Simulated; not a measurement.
# ClF: structure types compared

2 trial structures of ClF are relaxed, then compared.

Computed with an electronic-structure code (DFT PBE, scalar-relativistic, plane waves, PAW, unless a step's input says otherwise).

2 further runs of the same task are left out: 2 set aside as unsound or not needed.

## (1) Starting point

It takes space group Pm-3m (No. 221, cubic). The conventional cell has a = 3.354 Å, b = 3.354 Å, c = 3.354 Å, α = 90.00°, β = 90.00°, γ = 90.00°. Cl (site symmetry m-3m) is surrounded by 8 F at 2.90 Å. Around F (site symmetry m-3m) lie 8 Cl at 2.90 Å.

As a file:

```xyz
2
Lattice="3.3539 0.0000 0.0000 0.0000 3.3539 0.0000 0.0000 0.0000 3.3539" Properties=species:S:1:pos:R:3 pbc="T T T"
Cl    0.0000    0.0000    0.0000
F     1.6770    1.6770    1.6770
```

This is candidate A: caesium chloride type (Pm-3m, No. 221).

## (2) A first look at the start (candidate A)

input.yaml

```yaml
crystal:
  lattice:
    - [3.3539491899, 0.0, 0.0]
    - [0.0, 3.3539491899, 0.0]
    - [0.0, 0.0, 3.3539491899]
  atoms:
    - { symbol: Cl, position: [0.0, 0.0, 0.0] }
    - { symbol: F, position: [0.5, 0.5, 0.5] }
basis:
  ecutwfc: 420
kpoints:
  mp_grid: { grid: [6, 6, 6] }
hamiltonian:
  xc: pbe
scf:
  occupations: { method: gaussian, width: 0.1 }
  lower_state_search: "off"
output:
  forces: true
  stress: true
  eigenvalues: true
```

Launch:

```sh
dft run input.yaml --threads 1 --pin off --max-ram 2560MiB --backend cpu --events-out ev --progress --plain --runs-dir out
```

Standard output, cut to the lines that bear on the results:

```text
[...]
SCF converged after 6 iterations
Free energy (F): -1883.506799 eV
[...]
E sigma→0 (E₀):  -1883.488267 eV
Entropy (-TS):   -0.037066 eV (-18.533 meV/atom)
Fermi energy:    -0.233159 eV
[...]
--- Forces (eV/Å), atoms counted from 1 ---
  atom   1  Cl    -0.00000000    -0.00000000    -0.00000000
  atom   2  F      0.00000000    -0.00000000    -0.00000000
[...]
--- Stress (GPa, compression-positive) ---
       -6.050855      -0.000000       0.000000
       -0.000000      -6.050855       0.000000
        0.000000      -0.000000      -6.050855
  P = ⅓ Tr σ = -6.0509 GPa (-60.509 kbar)
--- Band table (eV; the first three rows and the last of 20) ---
  k-point 0: bands = ["-20.1751", "-13.9124", "-1.8410", "-1.8410", "-1.8410", "0.1910", "0.1910", "0.1910", "9.7368", "10.7003", "10.7003"]
[...]
```

Wall time 0.41 s (1 thread of Intel Xeon 6975P-C (Granite Rapids), shared host); peak memory 0.32 GiB.

Read-out: pressure -6.1 GPa, largest force 0.00 eV/Å, gap on this mesh none (metal). With stress or forces this large, a rough relaxation on a coarse mesh goes ahead of the careful one.

(Continued in part 2 of 4.)
